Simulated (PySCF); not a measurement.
**TeO (triplet) at other levels of theory**

What do other methods print for TeO (triplet)?

Program: PySCF 2.14.0. Level of theory: method and basis as typed in the scripts. These are calculated values, not measurements.

9 further runs of the same task are left out: 1 for a known fault of the program, 8 that didn't finish.

### 1 Starting geometry

TeO (triplet): 2 atoms, charge 0, spin multiplicity 3.

Bond lengths: Te1–O2 1.920 Å.

### 2 The run that the others are compared with

input.py

```python
from pyscf import gto, scf, mp

mol = gto.M(
    atom='Te 0 0 0; O 0 0 1.92',
    basis='def2-svp',
    ecp={'Te': 'def2-svp'},
    charge=0,
    spin=2,
    symmetry=True,
    verbose=4,
)
mf = scf.UHF(mol)
mf.kernel()
mp.MP2(mf, frozen=5).kernel()
mf.dip_moment()
print('orbital energies (hartree):', [e[max(0, n-3):n+3].round(4) for e, n in zip(mf.mo_energy, mol.nelec)])
```

Run with:

```console
$ OMP_NUM_THREADS=1 python input.py
```

Standard output, cut to the lines that bear on the results:

```text
[lines on the frontier levels of each cycle are left out]
PySCF version 2.14.0

[INPUT] verbose = 4
[INPUT] num. atoms = 2
[INPUT] num. electrons = 32
[INPUT] charge = 0
[INPUT] spin (= nelec alpha-beta = 2S) = 2
[INPUT] symmetry True subgroup None
[INPUT] Mole.unit = angstrom
[INPUT] Symbol           X                Y                Z      unit          X                Y                Z       unit  Magmom
[INPUT]  1 Te     0.000000000000   0.000000000000   0.000000000000 AA    0.000000000000   0.000000000000   0.000000000000 Bohr   0.0
[INPUT]  2 O      0.000000000000   0.000000000000   1.920000000000 AA    0.000000000000   0.000000000000   3.628274159165 Bohr   0.0

nuclear repulsion = 52.917721092
point group symmetry = Coov
symmetry origin: [0.         0.         0.48376989]
symmetry axis x: [1. 0. 0.]
symmetry axis y: [0. 1. 0.]
symmetry axis z: [0. 0. 1.]
num. orbitals of irrep A1 = 16
num. orbitals of irrep E1x = 9
num. orbitals of irrep E1y = 9
num. orbitals of irrep E2x = 3
num. orbitals of irrep E2y = 3
number of shells = 16
number of NR pGTOs = 85
number of NR cGTOs = 40
basis = def2-svp
ecp = {'Te': 'def2-svp'}

******** <class 'pyscf.scf.uhf_symm.SymAdaptedUHF'> ********
method = SymAdaptedUHF
initial guess = minao
damping factor = 0
level_shift factor = 0
DIIS = <class 'pyscf.scf.diis.CDIIS'>
diis_start_cycle = 1
diis_space = 8
diis_damp = 0
SCF conv_tol = 1e-09
SCF conv_tol_grad = None
SCF max_cycles = 50
direct_scf = True
direct_scf_tol = 1e-13
number electrons alpha = 17  beta = 15
Freeze 0 electrons in irreps []
    32 free electrons in irreps A1 E1x E1y E2x E2y
Set gradient conv threshold to 3.16228e-05
init E= -313.033686418906

cycle= 1 E= -340.660208772569  delta_E= -27.6  |g|= 1.52  |ddm|= 4.94
cycle= 2 E= -340.906945355106  delta_E= -0.247  |g|= 1.35  |ddm|= 3.05
cycle= 3 E= -341.674175977719  delta_E= -0.767  |g|= 0.282  |ddm|= 1.19
cycle= 4 E= -341.708757763558  delta_E= -0.0346  |g|= 0.0773  |ddm|= 0.245
cycle= 5 E= -341.712189718471  delta_E= -0.00343  |g|= 0.0169  |ddm|= 0.071
cycle= 6 E= -341.7126784956  delta_E= -0.000489  |g|= 0.00723  |ddm|= 0.0388
cycle= 7 E= -341.712821417739  delta_E= -0.000143  |g|= 0.00551  |ddm|= 0.0181
cycle= 8 E= -341.712978337269  delta_E= -0.000157  |g|= 0.00299  |ddm|= 0.0303
cycle= 9 E= -341.713031661093  delta_E= -5.33e-05  |g|= 0.00146  |ddm|= 0.0238
cycle= 10 E= -341.713038012938  delta_E= -6.35e-06  |g|= 0.00104  |ddm|= 0.00514
cycle= 11 E= -341.713044516598  delta_E= -6.5e-06  |g|= 0.000701  |ddm|= 0.00639
cycle= 12 E= -341.713049550777  delta_E= -5.03e-06  |g|= 0.000313  |ddm|= 0.00818
cycle= 13 E= -341.713050602722  delta_E= -1.05e-06  |g|= 8.18e-05  |ddm|= 0.00537
cycle= 14 E= -341.713050612145  delta_E= -9.42e-09  |g|= 4.74e-05  |ddm|= 0.000373
cycle= 15 E= -341.713050622016  delta_E= -9.87e-09  |g|= 9.84e-06  |ddm|= 0.000627
cycle= 16 E= -341.713050622303  delta_E= -2.87e-10  |g|= 1.77e-06  |ddm|= 9.6e-05
Extra cycle  E= -341.713050622307  delta_E= -3.98e-12  |g|= 9.27e-07  |ddm|= 4.24e-06
converged SCF energy = -341.713050622307  <S^2> = 2.0686297  2S+1 = 3.0454095

******** <class 'pyscf.mp.ump2.UMP2'> ********
nocc = (np.int64(12), np.int64(10)), nmo = (35, 35)
frozen orbitals 5
E(UMP2) = -342.019871995301  E_corr = -0.306821372993577
E(SCS-UMP2) = -341.994126560571  E_corr = -0.281075938263772
E_corr(same-spin) = -0.10051120307137
E_corr(oppo-spin) = -0.206310169922207
Dipole moment(X, Y, Z, Debye):  0.00000,  0.00000, -3.17136
orbital energies (hartree): [array([-0.5576, -0.3744, -0.3744,  0.0627,  0.3356,  0.453 ]), array([-0.479 , -0.3714, -0.3714,  0.0057,  0.0057,  0.0976])]
```

Run time: 1.2 s. Hardware: 1 thread of Arm Neoverse V1, shared host; peak memory 0.12 GiB.

In short: E(SCF) = -341.713051 Eh, E(MP2) − E(SCF) = -0.30682 Eh, ⟨S²⟩ = 2.069, μ = 3.17 D (of the SCF density).

The bond length is a typed value, not an optimised one. The triplet is typed in the script; nothing here shows that it is the ground state.

### 3 SCF alone

Variant 1 changes step after the SCF: mp2 → none.

input.py: that of step 2 with these lines changed.

```diff
@@ -1,2 +1,2 @@
-from pyscf import gto, scf, mp
+from pyscf import gto, scf
 
@@ -13,3 +13,2 @@
 mf.kernel()
-mp.MP2(mf, frozen=5).kernel()
 mf.dip_moment()
```

Run with:

```console
$ OMP_NUM_THREADS=1 python input.py
```

Standard output, cut to the lines that bear on the results:

```text
[lines on the frontier levels of each cycle are left out]
[... 48 set-up lines left out, the same as in an earlier log ...]
init E= -313.033686418906

cycle= 1 E= -340.660208772569  delta_E= -27.6  |g|= 1.52  |ddm|= 4.94
cycle= 2 E= -340.906945355106  delta_E= -0.247  |g|= 1.35  |ddm|= 3.05
cycle= 3 E= -341.674175977719  delta_E= -0.767  |g|= 0.282  |ddm|= 1.19
cycle= 4 E= -341.708757763558  delta_E= -0.0346  |g|= 0.0773  |ddm|= 0.245
cycle= 5 E= -341.712189718471  delta_E= -0.00343  |g|= 0.0169  |ddm|= 0.071
cycle= 6 E= -341.7126784956  delta_E= -0.000489  |g|= 0.00723  |ddm|= 0.0388
cycle= 7 E= -341.712821417739  delta_E= -0.000143  |g|= 0.00551  |ddm|= 0.0181
cycle= 8 E= -341.712978337269  delta_E= -0.000157  |g|= 0.00299  |ddm|= 0.0303
cycle= 9 E= -341.713031661093  delta_E= -5.33e-05  |g|= 0.00146  |ddm|= 0.0238
cycle= 10 E= -341.713038012938  delta_E= -6.35e-06  |g|= 0.00104  |ddm|= 0.00514
cycle= 11 E= -341.713044516598  delta_E= -6.5e-06  |g|= 0.000701  |ddm|= 0.00639
cycle= 12 E= -341.713049550777  delta_E= -5.03e-06  |g|= 0.000313  |ddm|= 0.00818
cycle= 13 E= -341.713050602722  delta_E= -1.05e-06  |g|= 8.18e-05  |ddm|= 0.00537
cycle= 14 E= -341.713050612145  delta_E= -9.42e-09  |g|= 4.74e-05  |ddm|= 0.000373
cycle= 15 E= -341.713050622016  delta_E= -9.87e-09  |g|= 9.84e-06  |ddm|= 0.000627
cycle= 16 E= -341.713050622303  delta_E= -2.87e-10  |g|= 1.77e-06  |ddm|= 9.6e-05
Extra cycle  E= -341.713050622307  delta_E= -3.98e-12  |g|= 9.27e-07  |ddm|= 4.24e-06
converged SCF energy = -341.713050622307  <S^2> = 2.0686297  2S+1 = 3.0454095
Dipole moment(X, Y, Z, Debye):  0.00000,  0.00000, -3.17136
orbital energies (hartree): [array([-0.5576, -0.3744, -0.3744,  0.0627,  0.3356,  0.453 ]), array([-0.479 , -0.3714, -0.3714,  0.0057,  0.0057,  0.0976])]
```

Wall time 0.89 s (1 thread of Arm Neoverse V1, shared host).

Outcome: E(SCF) = -341.713051 Eh (no change), ⟨S²⟩ = 2.069, μ = 3.17 D.

### 4 Pbesol (UKS)

Variant 2 changes functional: none (Hartree–Fock) → pbesol; SCF type: UHF → UKS; step after the SCF: mp2 → analyze.

input.py: that of step 2 with these lines changed.

```diff
@@ -1,2 +1,2 @@
-from pyscf import gto, scf, mp
+from pyscf import gto, dft
 
@@ -11,5 +11,5 @@
 )
-mf = scf.UHF(mol)
+mf = dft.UKS(mol, xc='pbesol')
 mf.kernel()
-mp.MP2(mf, frozen=5).kernel()
+mf.mulliken_pop()
 mf.dip_moment()
```

Run with:

```console
$ OMP_NUM_THREADS=1 python input.py
```

Standard output:

```text
[lines on the frontier levels of each cycle are left out]
[... 30 set-up lines left out, the same as in an earlier log ...]
******** <class 'pyscf.dft.uks_symm.SymAdaptedUKS'> ********
method = SymAdaptedUKS
[... 13 set-up lines left out, the same as in an earlier log ...]
XC library pyscf.dft.libxc version 7.0.0
    S. Lehtola, C. Steigemann, M. J.T. Oliveira, and M. A.L. Marques.,  SoftwareX 7, 1–5 (2018)
XC functionals = pbesol
    J. P. Perdew, A. Ruzsinszky, G. I. Csonka, O. A. Vydrov, G. E. Scuseria, L. A. Constantin, X. Zhou, and K. Burke.,  Phys. Rev. Lett. 100, 136406 (2008)
    J. P. Perdew, A. Ruzsinszky, G. I. Csonka, O. A. Vydrov, G. E. Scuseria, L. A. Constantin, X. Zhou, and K. Burke.,  Phys. Rev. Lett. 100, 136406 (2008)
radial grids:
    Treutler-Ahlrichs [JCP 102, 346 (1995); DOI:10.1063/1.469408] (M4) radial grids
[... 1 set-up line left out, the same as in an earlier log ...]
becke partition: Becke, JCP 88, 2547 (1988); DOI:10.1063/1.454033
pruning grids: <function nwchem_prune>
grids dens level: 3
symmetrized grids: True
atomic radii adjust function: <function treutler_atomic_radii_adjust>
small_rho_cutoff = 0
[... 3 set-up lines left out, the same as in an earlier log ...]
tot grids = 36040
init E= -315.1387190341

cycle= 1 E= -339.952063722275  delta_E= -24.8  |g|= 2.38  |ddm|= 5.73

cycle= 2 E= -336.303082894754  delta_E= 3.65  |g|= 3.48  |ddm|= 6.32
cycle= 3 E= -342.418226611106  delta_E= -6.12  |g|= 0.501  |ddm|= 4.19
cycle= 4 E= -342.111768629388  delta_E= 0.306  |g|= 0.929  |ddm|= 1.21
cycle= 5 E= -342.522781957199  delta_E= -0.411  |g|= 0.0916  |ddm|= 0.73
cycle= 6 E= -342.527289523558  delta_E= -0.00451  |g|= 0.0324  |ddm|= 0.152
cycle= 7 E= -342.527793957342  delta_E= -0.000504  |g|= 0.00526  |ddm|= 0.0235
cycle= 8 E= -342.527809080849  delta_E= -1.51e-05  |g|= 0.000717  |ddm|= 0.00479
cycle= 9 E= -342.527809007243  delta_E= 7.36e-08  |g|= 0.000826  |ddm|= 0.00108
cycle= 10 E= -342.527809361108  delta_E= -3.54e-07  |g|= 7.22e-05  |ddm|= 0.000594
cycle= 11 E= -342.527809363679  delta_E= -2.57e-09  |g|= 1.99e-06  |ddm|= 5.59e-05
cycle= 12 E= -342.527809363686  delta_E= -6.88e-12  |g|= 1.14e-06  |ddm|= 5.95e-06
Extra cycle  E= -342.527809363668  delta_E= 1.73e-11  |g|= 6.04e-06  |ddm|= 5.39e-06
converged SCF energy = -342.527809363668  <S^2> = 2.0029648  2S+1 = 3.0019759
 ** Mulliken pop       alpha | beta **
pop of  0 Te 4s        0.88340 | 0.88345
pop of  0 Te 5s        0.13896 | 0.13923
pop of  0 Te 6s        0.70393 | 0.70963
pop of  0 Te 7s        0.25036 | 0.24926
pop of  0 Te 4px       0.47089 | 0.48959
pop of  0 Te 4py       0.47089 | 0.48959
pop of  0 Te 4pz       0.48574 | 0.48517
pop of  0 Te 5px       0.53718 | 0.51358
pop of  0 Te 5py       0.53718 | 0.51358
pop of  0 Te 5pz       0.51772 | 0.51871
pop of  0 Te 6px       0.52644 | 0.20712
pop of  0 Te 6py       0.52644 | 0.20712
pop of  0 Te 6pz       0.27124 | 0.28268
pop of  0 Te 7px       0.46614 | 0.20056
pop of  0 Te 7py       0.46614 | 0.20056
pop of  0 Te 7pz       0.08263 | 0.08600
pop of  0 Te 4dxy      0.97924 | 0.98119
pop of  0 Te 4dyz      0.98014 | 0.98074
pop of  0 Te 4dz^2     0.97942 | 0.98044
pop of  0 Te 4dxz      0.98014 | 0.98074
pop of  0 Te 4dx2-y2    0.97924 | 0.98119
pop of  0 Te 5dxy      0.02076 | 0.01881
pop of  0 Te 5dyz      0.04700 | 0.03459
pop of  0 Te 5dz^2     0.03593 | 0.03400
pop of  0 Te 5dxz      0.04700 | 0.03459
pop of  0 Te 5dx2-y2    0.02076 | 0.01881
pop of  1 O 1s        0.99457 | 0.99459
pop of  1 O 2s        0.57798 | 0.55706
pop of  1 O 3s        0.40270 | 0.41876
pop of  1 O 2px       0.60055 | 0.31752
pop of  1 O 2py       0.60055 | 0.31752
pop of  1 O 2pz       0.41084 | 0.39195
pop of  1 O 3px       0.37098 | 0.25546
pop of  1 O 3py       0.37098 | 0.25546
pop of  1 O 3pz       0.26302 | 0.26750
pop of  1 O 3dxy      0.00000 | 0.00000
pop of  1 O 3dyz      0.00068 | 0.00085
pop of  1 O 3dz^2     0.00154 | 0.00158
pop of  1 O 3dxz      0.00068 | 0.00085
pop of  1 O 3dx2-y2    0.00000 | 0.00000
In total            17.00000 | 15.00000
 ** Mulliken atomic charges   ( Nelec_alpha | Nelec_beta ) **
charge of  0Te =      0.37417  (    12.40493     11.22090 )
charge of  1O =     -0.37417  (     4.59507      3.77910 )
Dipole moment(X, Y, Z, Debye):  0.00000,  0.00000, -2.70460
orbital energies (hartree): [array([-0.3161, -0.2101, -0.2101, -0.0869,  0.1598,  0.271 ]), array([-0.3141, -0.2719, -0.2719, -0.1625, -0.1625, -0.0654])]
```

Run time: 2.5 s. Hardware: 1 thread of Arm Neoverse V1, shared host; peak memory 0.17 GiB.

This run: E(SCF) = -342.527809 Eh, 12 cycles, ⟨S²⟩ = 2.003, μ = 2.70 D.

### 5 TDA

Variant 3 changes step after the SCF: mp2 → tda; number of roots: none → 5.

input.py: that of step 2 with these lines changed.

```diff
@@ -1,2 +1,2 @@
-from pyscf import gto, scf, mp
+from pyscf import gto, scf, tdscf
 
@@ -13,3 +13,6 @@
 mf.kernel()
-mp.MP2(mf, frozen=5).kernel()
+td = tdscf.TDA(mf)
+td.nstates = 5
+td.kernel()
+td.analyze(verbose=3)
 mf.dip_moment()
```

Run with:

```console
$ OMP_NUM_THREADS=1 python input.py
```

Standard output, cut to the lines that bear on the results:

```text
[lines on the frontier levels of each cycle are left out]
[... 48 set-up lines left out, the same as in an earlier log ...]
init E= -313.033686418906

cycle= 1 E= -340.660208772569  delta_E= -27.6  |g|= 1.52  |ddm|= 4.94
cycle= 2 E= -340.906945355106  delta_E= -0.247  |g|= 1.35  |ddm|= 3.05
cycle= 3 E= -341.674175977719  delta_E= -0.767  |g|= 0.282  |ddm|= 1.19
cycle= 4 E= -341.708757763558  delta_E= -0.0346  |g|= 0.0773  |ddm|= 0.245
cycle= 5 E= -341.712189718471  delta_E= -0.00343  |g|= 0.0169  |ddm|= 0.071
cycle= 6 E= -341.7126784956  delta_E= -0.000489  |g|= 0.00723  |ddm|= 0.0388
cycle= 7 E= -341.712821417739  delta_E= -0.000143  |g|= 0.00551  |ddm|= 0.0181
cycle= 8 E= -341.712978337269  delta_E= -0.000157  |g|= 0.00299  |ddm|= 0.0303
cycle= 9 E= -341.713031661093  delta_E= -5.33e-05  |g|= 0.00146  |ddm|= 0.0238
cycle= 10 E= -341.713038012938  delta_E= -6.35e-06  |g|= 0.00104  |ddm|= 0.00514
cycle= 11 E= -341.713044516598  delta_E= -6.5e-06  |g|= 0.000701  |ddm|= 0.00639
cycle= 12 E= -341.713049550777  delta_E= -5.03e-06  |g|= 0.000313  |ddm|= 0.00818
cycle= 13 E= -341.713050602722  delta_E= -1.05e-06  |g|= 8.18e-05  |ddm|= 0.00537
cycle= 14 E= -341.713050612145  delta_E= -9.42e-09  |g|= 4.74e-05  |ddm|= 0.000373
cycle= 15 E= -341.713050622016  delta_E= -9.87e-09  |g|= 9.84e-06  |ddm|= 0.000627
cycle= 16 E= -341.713050622303  delta_E= -2.87e-10  |g|= 1.77e-06  |ddm|= 9.6e-05
Extra cycle  E= -341.713050622307  delta_E= -3.98e-12  |g|= 9.27e-07  |ddm|= 4.24e-06
converged SCF energy = -341.713050622307  <S^2> = 2.0686297  2S+1 = 3.0454095

******** <class 'pyscf.tdscf.uhf.TDA'> for <class 'pyscf.scf.uhf_symm.SymAdaptedUHF'> ********
nstates = 5
deg_eia_thresh = 1.000e-03
wfnsym = None
conv_tol = 1e-05
eigh lindep = 1e-12
eigh level_shift = 0
eigh max_cycle = 100

Excitation energies (eV)
[0.96255514 0.96255514 1.12816552 3.31931093 3.31931093]

** Excitation energies and oscillator strengths **
Excited State   1:  E2y      0.96256 eV   1288.07 nm  f=0.0000
Excited State   2:  ???      0.96256 eV   1288.07 nm  f=0.0000
Excited State   3:  ???      1.12817 eV   1098.99 nm  f=0.0000
Excited State   4:  E1y      3.31931 eV    373.52 nm  f=0.0010
Excited State   5:  E1x      3.31931 eV    373.52 nm  f=0.0010
Dipole moment(X, Y, Z, Debye):  0.00000,  0.00000, -3.17136
orbital energies (hartree): [array([-0.5576, -0.3744, -0.3744,  0.0627,  0.3356,  0.453 ]), array([-0.479 , -0.3714, -0.3714,  0.0057,  0.0057,  0.0976])]
```

It took 1.8 s on 1 thread of Arm Neoverse V1, shared host.

This run: E(SCF) = -341.713051 Eh (no change), ⟨S²⟩ = 2.069, μ = 3.17 D, excitations 0.96, 0.96, 1.13, 3.32, 3.32 eV.

### 6 All runs together

```tsv
run	E(SCF) (hartree)	from base (eV)	cycles	gap, α spin (eV)	SCF dipole (D)	after the SCF
base	-341.713051	0	16	11.89	3.17	MP2 correlation -8.349 eV, core frozen
SCF alone	-341.713051	0.0000	16	11.89	3.17	n/a
pbesol (UKS)	-342.527809	not comparable	12	3.35	2.70	n/a
TDA	-341.713051	0.0000	16	11.89	3.17	lowest root found 0.96 eV
```

Wall time on 1 thread of Arm Neoverse V1, shared host, start-up included: base 1.2 s; SCF alone 0.89 s; pbesol (UKS) 2.5 s; TDA 1.8 s.

What this shows: A lower total energy from another functional means nothing by itself.
